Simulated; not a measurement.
**CH2InNO: a spread of methods and bases**

How do the results and run time of CH2InNO respond when the settings are drawn wide?

The runs use an electronic-structure code, Gaussian basis; the settings change from run to run.

1 further run of the same task is left out (for a known fault of the program).

**1. The geometry**

An earlier PBE0-D4 in a triple-zeta def2 set relaxation fixed the geometry. In takes a core potential in def2 sets; no spin-orbit term is included.

SMILES `O=C=[N][InH2]`, 6 atoms, charge 0, spin multiplicity 1.

Atoms are counted from 1 here; the program's logs count them from 0.

Bond lengths: O1–C2 1.171 Å, C2–N3 1.200 Å, N3–In4 2.046 Å, In4–H5 1.700 Å, In4–H6 1.705 Å. Angles: O1–C2–N3 177.0°, C2–N3–In4 141.9°, N3–In4–H5 111.0°, N3–In4–H6 113.0°, H5–In4–H6 136.0°.

**2. B2GP-PLYP/def2-SVPD**

This run has charge +1, multiplicity 2.

File in.yaml:

```yaml
crystal:
  periodic: [false, false, false]
  atoms:
    - {symbol: O, position_ang: [1.289066, -2.079332, 1.493989]}
    - {symbol: C, position_ang: [0.893659, -1.344178, 0.672915]}
    - {symbol: N, position_ang: [0.522089, -0.623017, -0.211717]}
    - {symbol: In, position_ang: [-0.657796, 1.009725, -0.570986]}
    - {symbol: H, position_ang: [-0.637268, 1.425468, -2.219734]}
    - {symbol: H, position_ang: [-1.409760, 1.611323, 0.835523]}
basis:
  gaussian: {orbitals: def2-SVPD}
total_charge: 1
magnetization: {spin_polarized: true, initial_magnetization: 1}
hamiltonian: {xc: {name: B2GP-PLYP}}
output: {forces: true}
```

Started as:

```sh
$ dft run in.yaml --threads 4 --pin off --events-out ev --progress --plain --max-ram 10444MiB
```

What it wrote, shortened:

```text
Functional definition: B2GP-PLYP
  name "B2GP-PLYP"
  cite "Karton, Tarnopolsky, Lamère, Schatz & Martin, J. Phys. Chem. A 112, 12868 (2008) doi:10.1021/jp801805p"
  cite "Becke, Phys. Rev. A 38, 3098 (1988) doi:10.1103/PhysRevA.38.3098"
  cite "Lee, Yang & Parr, Phys. Rev. B 37, 785 (1988) doi:10.1103/PhysRevB.37.785"
[...]
1205 factors; integrals over basis functions are off by at most 5.0e-4 eV
[...]
mean field -9745.88160237 eV, -358.1545428912 hartree, gradient 8.4e-7 eV, S^2 0.823542; 4 other end points of the search recorded, 0 dependent functions left out
7 core orbitals not correlated: weight in the atoms' cores, before any rotation towards them, 1.000 or more for the frozen orbitals, at most 0.000 for the correlated occupied ones
reference -9745.88174036 eV, -358.1545479624 hartree; 15, 14 occupied and 89, 90 virtual orbitals, 1205 factors
second order -17.05343650 eV of doubles, -0.00000000 eV of singles
[...]
Total energy: -9752.02097750 eV, -358.3801607660 hartree
Atom 0 at     1.289066    -2.079332     1.493989 Å, force    -0.570185     0.985390    -0.905512 eV/Å
Atom 1 at     0.893659    -1.344178     0.672915 Å, force     1.920502    -3.240316     2.756826 eV/Å
Atom 2 at     0.522089    -0.623017    -0.211717 Å, force    -0.355982     0.697937    -0.873961 eV/Å
Atom 3 at    -0.657796     1.009725    -0.570986 Å, force    -1.214441     1.955367    -1.394116 eV/Å
Atom 4 at    -0.637268     1.425468    -2.219734 Å, force     0.044355    -0.088298     0.113981 eV/Å
Atom 5 at    -1.409760     1.611323     0.835523 Å, force     0.175751    -0.310081     0.302782 eV/Å
Dipole moment:     0.087760    -0.152951     0.144192 e Å
```

It took 9.5 s on 4 threads of Intel Xeon 6975P-C, shared host; peak memory 0.5 GiB.

Largest force 4.668 eV/Å, ⟨S²⟩ 0.824.

**3. revPBE/def2-TZVPP**

Options: charge -1, multiplicity 2, atoms shaken by 0.08 Å, finite nuclei, D3(BJ) with three-body dispersion.

File in.yaml:

```yaml
crystal:
  periodic: [false, false, false]
  atoms:
    - {symbol: O, position_ang: [1.285724, -2.028135, 1.456614]}
    - {symbol: C, position_ang: [0.822942, -1.226548, 0.678531]}
    - {symbol: N, position_ang: [0.498131, -0.700473, -0.151256]}
    - {symbol: In, position_ang: [-0.588855, 1.002428, -0.509608]}
    - {symbol: H, position_ang: [-0.751629, 1.467742, -2.326430]}
    - {symbol: H, position_ang: [-1.416917, 1.628731, 0.746150]}
basis:
  gaussian: {orbitals: def2-TZVPP, nuclear_model: gaussian}
total_charge: -1
magnetization: {spin_polarized: true, initial_magnetization: 1}
hamiltonian: {xc: {name: revPBE}, dispersion: d3bjatm}
output: {forces: true}
```

The command is unchanged.

What it wrote, shortened:

```text
Functional definition: revPBE
  name "revPBE"
  cite "Zhang & Yang, Phys. Rev. Lett. 80, 890 (1998) doi:10.1103/PhysRevLett.80.890"
  cite "Perdew, Burke & Ernzerhof, Phys. Rev. Lett. 77, 3865 (1996) doi:10.1103/PhysRevLett.77.3865"
[...]
992 factors; their error is unknown
[...]
mean field -9780.90829471 eV, -359.4417500929 hartree, gradient 1.7e-5 eV, S^2 0.752860; 0 other end points of the search recorded, 0 dependent functions left out
[...]
reference -9780.90836139 eV, -359.4417525434 hartree; 23, 22 occupied and 148, 149 virtual orbitals, 992 factors
Total energy: -9781.14823521 eV, -359.4505677436 hartree
Atom 0 at     1.285724    -2.028135     1.456614 Å, force     0.244340    -0.221194     1.520207 eV/Å
Atom 1 at     0.822942    -1.226548     0.678531 Å, force     8.978897   -14.935690    19.672555 eV/Å
Atom 2 at     0.498131    -0.700473    -0.151256 Å, force    -8.598964    13.864250   -20.747987 eV/Å
Atom 3 at    -0.588855     1.002428    -0.509608 Å, force     0.188894     1.440745    -2.608580 eV/Å
Atom 4 at    -0.751629     1.467742    -2.326430 Å, force     0.026249    -0.475956     1.031867 eV/Å
Atom 5 at    -1.416917     1.628731     0.746150 Å, force    -0.839417     0.327845     1.131938 eV/Å
Dipole moment:    -0.216676     0.157454    -0.081295 e Å
```

It took 1.3 s on 4 threads of Intel Xeon 6975P-C, shared host.

Largest force 26.394 eV/Å, ⟨S²⟩ 0.753.

**4. BHLYP/def2-SVPD**

Set apart from the defaults: unrestricted orbitals, D4 dispersion.

File in.yaml:

```yaml
crystal:
  periodic: [false, false, false]
  atoms:
    - {symbol: O, position_ang: [1.289066, -2.079332, 1.493989]}
    - {symbol: C, position_ang: [0.893659, -1.344178, 0.672915]}
    - {symbol: N, position_ang: [0.522089, -0.623017, -0.211717]}
    - {symbol: In, position_ang: [-0.657796, 1.009725, -0.570986]}
    - {symbol: H, position_ang: [-0.637268, 1.425468, -2.219734]}
    - {symbol: H, position_ang: [-1.409760, 1.611323, 0.835523]}
basis:
  gaussian: {orbitals: def2-SVPD}
magnetization: {spin_polarized: true, initial_magnetization: 0}
hamiltonian: {xc: {name: BHLYP}, dispersion: d4}
```

Same command.

What it wrote:

```text
Functional definition: BHLYP
  name "BHLYP"
  cite "Becke, J. Chem. Phys. 98, 1372 (1993) doi:10.1063/1.464304"
  cite "Becke, Phys. Rev. A 38, 3098 (1988) doi:10.1103/PhysRevA.38.3098"
  cite "Lee, Yang & Parr, Phys. Rev. B 37, 785 (1988) doi:10.1103/PhysRevB.37.785"
  parameter a = 0.5
  exchange = (1 - a)*b88_x + a*exact_x
  correlation = lyp_c
1193 factors; their error is unknown
mean field evaluation 1: about -9767.8132 eV, gradient 3.3e1 eV
mean field evaluation 2: about -9766.6540 eV, gradient 3.8e1 eV
mean field evaluation 4: about -9772.0684 eV, gradient 1.0e0 eV
mean field evaluation 8: about -9772.0747 eV, gradient 1.1e-2 eV
mean field evaluation 16: about -9772.2629 eV, gradient 2.6e-5 eV
mean field -9772.26291005 eV, -359.1240380666 hartree, gradient 1.5e-5 eV, S^2 0.000000; 0 other end points of the search recorded, 0 dependent functions left out
reference -9772.26310844 eV, -359.1240453574 hartree; 22, 22 occupied and 89, 89 virtual orbitals, 1193 factors
Total energy: -9772.41028179 eV, -359.1294538780 hartree
```

Wall time 1 s (4 threads of Intel Xeon 6975P-C, shared host); peak memory 0.31 GiB.

⟨S²⟩ 0.000.

**5. BCCD(T)/def2-SVP**

Set apart from the defaults: atoms shaken by 0.15 Å, 2 DIIS vectors, high accuracy.

File in.yaml:

```yaml
crystal:
  periodic: [false, false, false]
  atoms:
    - {symbol: O, position_ang: [1.142456, -2.197910, 1.424766]}
    - {symbol: C, position_ang: [1.132366, -1.407596, 0.902327]}
    - {symbol: N, position_ang: [0.200379, -0.623133, -0.316267]}
    - {symbol: In, position_ang: [-0.933935, 0.871159, -0.567222]}
    - {symbol: H, position_ang: [-0.539007, 1.424710, -2.328666]}
    - {symbol: H, position_ang: [-1.532937, 1.741271, 0.887300]}
basis:
  gaussian: {orbitals: def2-SVP}
hamiltonian: {xc: {name: HF}}
correlation: {method: bccd_t, diis_vectors: 2}
accuracy: high
```

Same command.

What it wrote, shortened:

```text
Functional definition: HF
  name "HF"
  cite "Fock, Z. Phys. 61, 126 (1930) doi:10.1007/BF01340294"
  parent pbe
[...]
1823 factors; integrals over basis functions are off by at most 8.6e-9 eV
[...]
mean field -9717.27686668 eV, -357.1033382436 hartree, gradient 2.8e-8 eV, S^2 0.000000; 1 other end points of the search recorded, 0 dependent functions left out; unrestricted orbitals would lower it
7 core orbitals not correlated: weight in the atoms' cores, before any rotation towards them, 1.000 or more for the frozen orbitals, at most 0.000 for the correlated occupied ones
reference -9717.27686668 eV, -357.1033382436 hartree; 15, 15 occupied and 56, 56 virtual orbitals, 1823 factors
second order -13.99731060 eV of doubles, -0.00000000 eV of singles
cycle   1  -14.29912730 eV  change   -3.0e-1 eV  update   1.3e-1
[...]
cycle  43  -14.92257857 eV  change   -1.5e-9 eV  update   2.7e-9
perturbative correction -0.66475164 eV, -0.0244291723 hartree
Total energy: -9732.86419689 eV, -357.6761620634 hartree
```

It took 6.5 s on 4 threads of Intel Xeon 6975P-C, shared host; peak memory 0.58 GiB.

**6. PBE0-DH/ANO-RCC-VTZP**

This run has finite nuclei.

File in.yaml:

```yaml
crystal:
  periodic: [false, false, false]
  atoms:
    - {symbol: O, position_ang: [1.289066, -2.079332, 1.493989]}
    - {symbol: C, position_ang: [0.893659, -1.344178, 0.672915]}
    - {symbol: N, position_ang: [0.522089, -0.623017, -0.211717]}
    - {symbol: In, position_ang: [-0.657796, 1.009725, -0.570986]}
    - {symbol: H, position_ang: [-0.637268, 1.425468, -2.219734]}
    - {symbol: H, position_ang: [-1.409760, 1.611323, 0.835523]}
basis:
  gaussian: {orbitals: ANO-RCC-VTZP, nuclear_model: gaussian}
hamiltonian: {xc: {name: PBE0-DH}}
output: {forces: true}
```

The command is unchanged.

What it wrote, shortened:

```text
Functional definition: PBE0-DH
  name "PBE0-DH"
  cite "Brémond & Adamo, J. Chem. Phys. 135, 024106 (2011) doi:10.1063/1.3604569"
  cite "Perdew, Burke & Ernzerhof, Phys. Rev. Lett. 77, 3865 (1996) doi:10.1103/PhysRevLett.77.3865"
[...]
1278 factors; integrals over basis functions are off by at most 1.0e-3 eV
[...]
mean field -164611.56081771 eV, -6049.3632823274 hartree, gradient 3.6e-6 eV, S^2 0.000000; 0 other end points of the search recorded, 0 dependent functions left out
21 core orbitals not correlated: weight in the atoms' cores, before any rotation towards them, 1.000 or more for the frozen orbitals, at most 0.000 for the correlated occupied ones
reference -164611.56085986 eV, -6049.3632838766 hartree; 15, 15 occupied and 150, 150 virtual orbitals, 1278 factors
second order -35.16590183 eV of doubles, -0.00000000 eV of singles
[...]
Total energy: -164615.95659759 eV, -6049.5248242586 hartree
Relativity: scalar
Atom 0 at     1.289066    -2.079332     1.493989 Å, force    -0.114126     0.211522    -0.234416 eV/Å
Atom 1 at     0.893659    -1.344178     0.672915 Å, force     0.006684    -0.002387    -0.023752 eV/Å
Atom 2 at     0.522089    -0.623017    -0.211717 Å, force     0.021724    -0.090723     0.232921 eV/Å
Atom 3 at    -0.657796     1.009725    -0.570986 Å, force     0.050091    -0.069377     0.015115 eV/Å
Atom 4 at    -0.637268     1.425468    -2.219734 Å, force    -0.008192    -0.017654     0.105650 eV/Å
Atom 5 at    -1.409760     1.611323     0.835523 Å, force     0.043818    -0.031381    -0.095517 eV/Å
Dipole moment:    -0.444735     0.660978    -0.305128 e Å
```

Run time: 12 s. Hardware: 4 threads of Intel Xeon 6975P-C, shared host; peak memory 0.71 GiB.

Largest force 0.336 eV/Å, dipole 4.10 D.

**7. wB97X/ANO-RCC-VTZP**

This run has multiplicity 3, a grid of angular degree 11, high accuracy.

in.yaml: that of step 6 with these lines changed.

```diff
@@ -10,4 +10,6 @@
 basis:
-  gaussian: {orbitals: ANO-RCC-VTZP, nuclear_model: gaussian}
-hamiltonian: {xc: {name: PBE0-DH}}
+  gaussian: {orbitals: ANO-RCC-VTZP, final_grid: {core_spheres: 5, valence_spheres: 4, degree: 11}}
+magnetization: {spin_polarized: true, initial_magnetization: 2}
+hamiltonian: {xc: {name: wB97X}}
+accuracy: high
 output: {forces: true}
```

Launched as before.

What it wrote, shortened:

```text
Functional definition: wB97X
  name "wB97X"
  cite "Chai & Head-Gordon, J. Chem. Phys. 128, 084106 (2008) doi:10.1063/1.2834918"
  cite "Becke, J. Chem. Phys. 107, 8554 (1997) doi:10.1063/1.475007"
[...]
  # The coefficients of nought are those of the uniform gas.
[...]
      + exact_x_lr(omega)
[...]
      + integral(e_c_pw_opposite_spin*poly(b97_u_opposite, 1, cos1, cos2, cos3, cos4))
3373 factors; integrals over basis functions are off by at most 4.8e-9 eV
525 factors; integrals over basis functions are off by at most 1.5e-9 eV
[...]
mean field -164638.69279655 eV, -6050.3603641591 hartree, gradient 9.2e-8 eV, S^2 2.018187; 6 other end points of the search recorded, 0 dependent functions left out
[...]
reference -164638.69279058 eV, -6050.3603639396 hartree; 37, 35 occupied and 149, 151 virtual orbitals, 3373 factors
Total energy: -164638.69279058 eV, -6050.3603639396 hartree
Relativity: scalar
Atom 0 at     1.289066    -2.079332     1.493989 Å, force    -0.252174     0.413560    -0.317445 eV/Å
Atom 1 at     0.893659    -1.344178     0.672915 Å, force     0.868397    -1.349356     0.814799 eV/Å
Atom 2 at     0.522089    -0.623017    -0.211717 Å, force    -0.086366     0.031600     0.300604 eV/Å
Atom 3 at    -0.657796     1.009725    -0.570986 Å, force    -0.523413     1.007909    -1.214400 eV/Å
Atom 4 at    -0.637268     1.425468    -2.219734 Å, force    -0.091070     0.080221     0.142381 eV/Å
Atom 5 at    -1.409760     1.611323     0.835523 Å, force     0.084627    -0.183934     0.274061 eV/Å
Dipole moment:     0.102843    -0.185315     0.191338 e Å
```

It took 96 s on 4 threads of Intel Xeon 6975P-C, shared host; peak memory 1.8 GiB.

Largest force 1.800 eV/Å, dipole 1.37 D, ⟨S²⟩ 2.018.

**8. BLYP/def2-TZVPP**

Set apart from the defaults: charge +1, multiplicity 2, restricted open-shell orbitals.

in.yaml: that of step 7 with these lines changed.

```diff
@@ -10,6 +10,6 @@
 basis:
-  gaussian: {orbitals: ANO-RCC-VTZP, final_grid: {core_spheres: 5, valence_spheres: 4, degree: 11}}
-magnetization: {spin_polarized: true, initial_magnetization: 2}
-hamiltonian: {xc: {name: wB97X}}
-accuracy: high
+  gaussian: {orbitals: def2-TZVPP}
+total_charge: 1
+magnetization: {spin_polarized: false, initial_magnetization: 1}
+hamiltonian: {xc: {name: BLYP}}
 output: {forces: true}
```

Launched as before.

What it wrote, shortened:

```text
Functional definition: BLYP
  name "BLYP"
  cite "Becke, Phys. Rev. A 38, 3098 (1988) doi:10.1103/PhysRevA.38.3098"
  cite "Lee, Yang & Parr, Phys. Rev. B 37, 785 (1988) doi:10.1103/PhysRevB.37.785"
[...]
992 factors; their error is unknown
[...]
mean field -9770.72428129 eV, -359.0674945026 hartree, gradient 2.7e-6 eV, S^2 0.750000; 4 other end points of the search recorded, 0 dependent functions left out
[...]
reference -9770.72461347 eV, -359.0675067102 hartree; 22, 21 occupied and 149, 150 virtual orbitals, 992 factors
Total energy: -9770.72461347 eV, -359.0675067102 hartree
Atom 0 at     1.289066    -2.079332     1.493989 Å, force     0.098368    -0.233422     0.392612 eV/Å
Atom 1 at     0.893659    -1.344178     0.672915 Å, force     0.989768    -1.564852     1.029178 eV/Å
Atom 2 at     0.522089    -0.623017    -0.211717 Å, force    -0.611043     0.986167    -0.710477 eV/Å
Atom 3 at    -0.657796     1.009725    -0.570986 Å, force    -0.302459     0.642325    -0.926075 eV/Å
Atom 4 at    -0.637268     1.425468    -2.219734 Å, force    -0.076288     0.154637    -0.205936 eV/Å
Atom 5 at    -1.409760     1.611323     0.835523 Å, force    -0.098346     0.015145     0.420697 eV/Å
Dipole moment:    -0.148355     0.190749     0.009065 e Å
```

Run time: 3.2 s. Hardware: 4 threads of Intel Xeon 6975P-C, shared host; peak memory 0.31 GiB.

Largest force 2.118 eV/Å.

**9. PBE0/def2-TZVPP**

Set apart from the defaults: a grid of angular degree 11.

in.yaml: that of step 8 with these lines changed.

```diff
@@ -10,6 +10,4 @@
 basis:
-  gaussian: {orbitals: def2-TZVPP}
-total_charge: 1
-magnetization: {spin_polarized: false, initial_magnetization: 1}
-hamiltonian: {xc: {name: BLYP}}
+  gaussian: {orbitals: def2-TZVPP, final_grid: {core_spheres: 5, valence_spheres: 4, degree: 11}}
+hamiltonian: {xc: {name: PBE0}}
 output: {forces: true}
```

The command is unchanged.

What it wrote, shortened:

```text
Functional definition: PBE0
  name "PBE0"
  cite "Adamo & Barone, J. Chem. Phys. 110, 6158 (1999) doi:10.1063/1.478522"
  cite "Perdew, Burke & Ernzerhof, Phys. Rev. Lett. 77, 3865 (1996) doi:10.1103/PhysRevLett.77.3865"
  parent pbe
[...]
1085 factors; their error is unknown
[...]
mean field -9777.15667245 eV, -359.3038805177 hartree, gradient 3.6e-5 eV, S^2 0.000000; 0 other end points of the search recorded, 0 dependent functions left out
[...]
reference -9777.15671759 eV, -359.3038821766 hartree; 22, 22 occupied and 149, 149 virtual orbitals, 1085 factors
Total energy: -9777.15671759 eV, -359.3038821766 hartree
Atom 0 at     1.289066    -2.079332     1.493989 Å, force     0.030614    -0.030891    -0.033289 eV/Å
Atom 1 at     0.893659    -1.344178     0.672915 Å, force    -0.022179     0.034830    -0.022358 eV/Å
Atom 2 at     0.522089    -0.623017    -0.211717 Å, force    -0.010659    -0.022285     0.134863 eV/Å
Atom 3 at    -0.657796     1.009725    -0.570986 Å, force    -0.003923     0.014379    -0.034947 eV/Å
Atom 4 at    -0.637268     1.425468    -2.219734 Å, force    -0.006231     0.019780    -0.043279 eV/Å
Atom 5 at    -1.409760     1.611323     0.835523 Å, force     0.012379    -0.015813    -0.000990 eV/Å
Dipole moment:    -0.427302     0.633765    -0.288315 e Å
```

Run time: 0.9 s. Hardware: 4 threads of Intel Xeon 6975P-C, shared host; peak memory 0.35 GiB.

Largest force 0.137 eV/Å, dipole 3.92 D.

**10. All runs side by side**

```
               level  charge  multiplicity  geometry  functions  energy (eV)   time
 B2GP-PLYP/def2-SVPD       1             2   relaxed        111    -9752.021  9.5 s
   revPBE/def2-TZVPP      -1             2    shaken        171    -9781.148  1.3 s
     BHLYP/def2-SVPD       0             1   relaxed        111    -9772.410    1 s
    BCCD(T)/def2-SVP       0             1    shaken         78    -9732.864  6.5 s
PBE0-DH/ANO-RCC-VTZP       0             1   relaxed        186  -164615.957   12 s
  wB97X/ANO-RCC-VTZP       0             3   relaxed        186  -164638.693   96 s
     BLYP/def2-TZVPP       1             2   relaxed        171    -9770.725  3.2 s
     PBE0/def2-TZVPP       0             1   relaxed        171    -9777.157  0.9 s
```

**11. Results**

| quantity | value |
| --- | --- |
| runs | 8 |
| quickest | PBE0/def2-TZVPP, 0.9 s |
| slowest | wB97X/ANO-RCC-VTZP, 96 s |
| spread of total energies, same state and geometry | 154843.5 eV |
| dipole, same state and geometry | 3.92 to 4.10 D |

**Reading.** wB97X/ANO-RCC-VTZP took 107 times as long as PBE0/def2-TZVPP. The jobs differ in tasks and options as well as level. The totals spread over 154844 eV; they can't be compared across methods or bases. Some of these runs are scalar-relativistic and others not, which shifts the totals of all-electron atoms past neon by eV; core potentials, where a basis has them, take the core out of the total altogether. At the PBE0-D4/def2-TZVP geometry and in the same state, runs without warnings or point charges leave forces up to 0.34 eV/Å (PBE0-DH/ANO-RCC-VTZP).
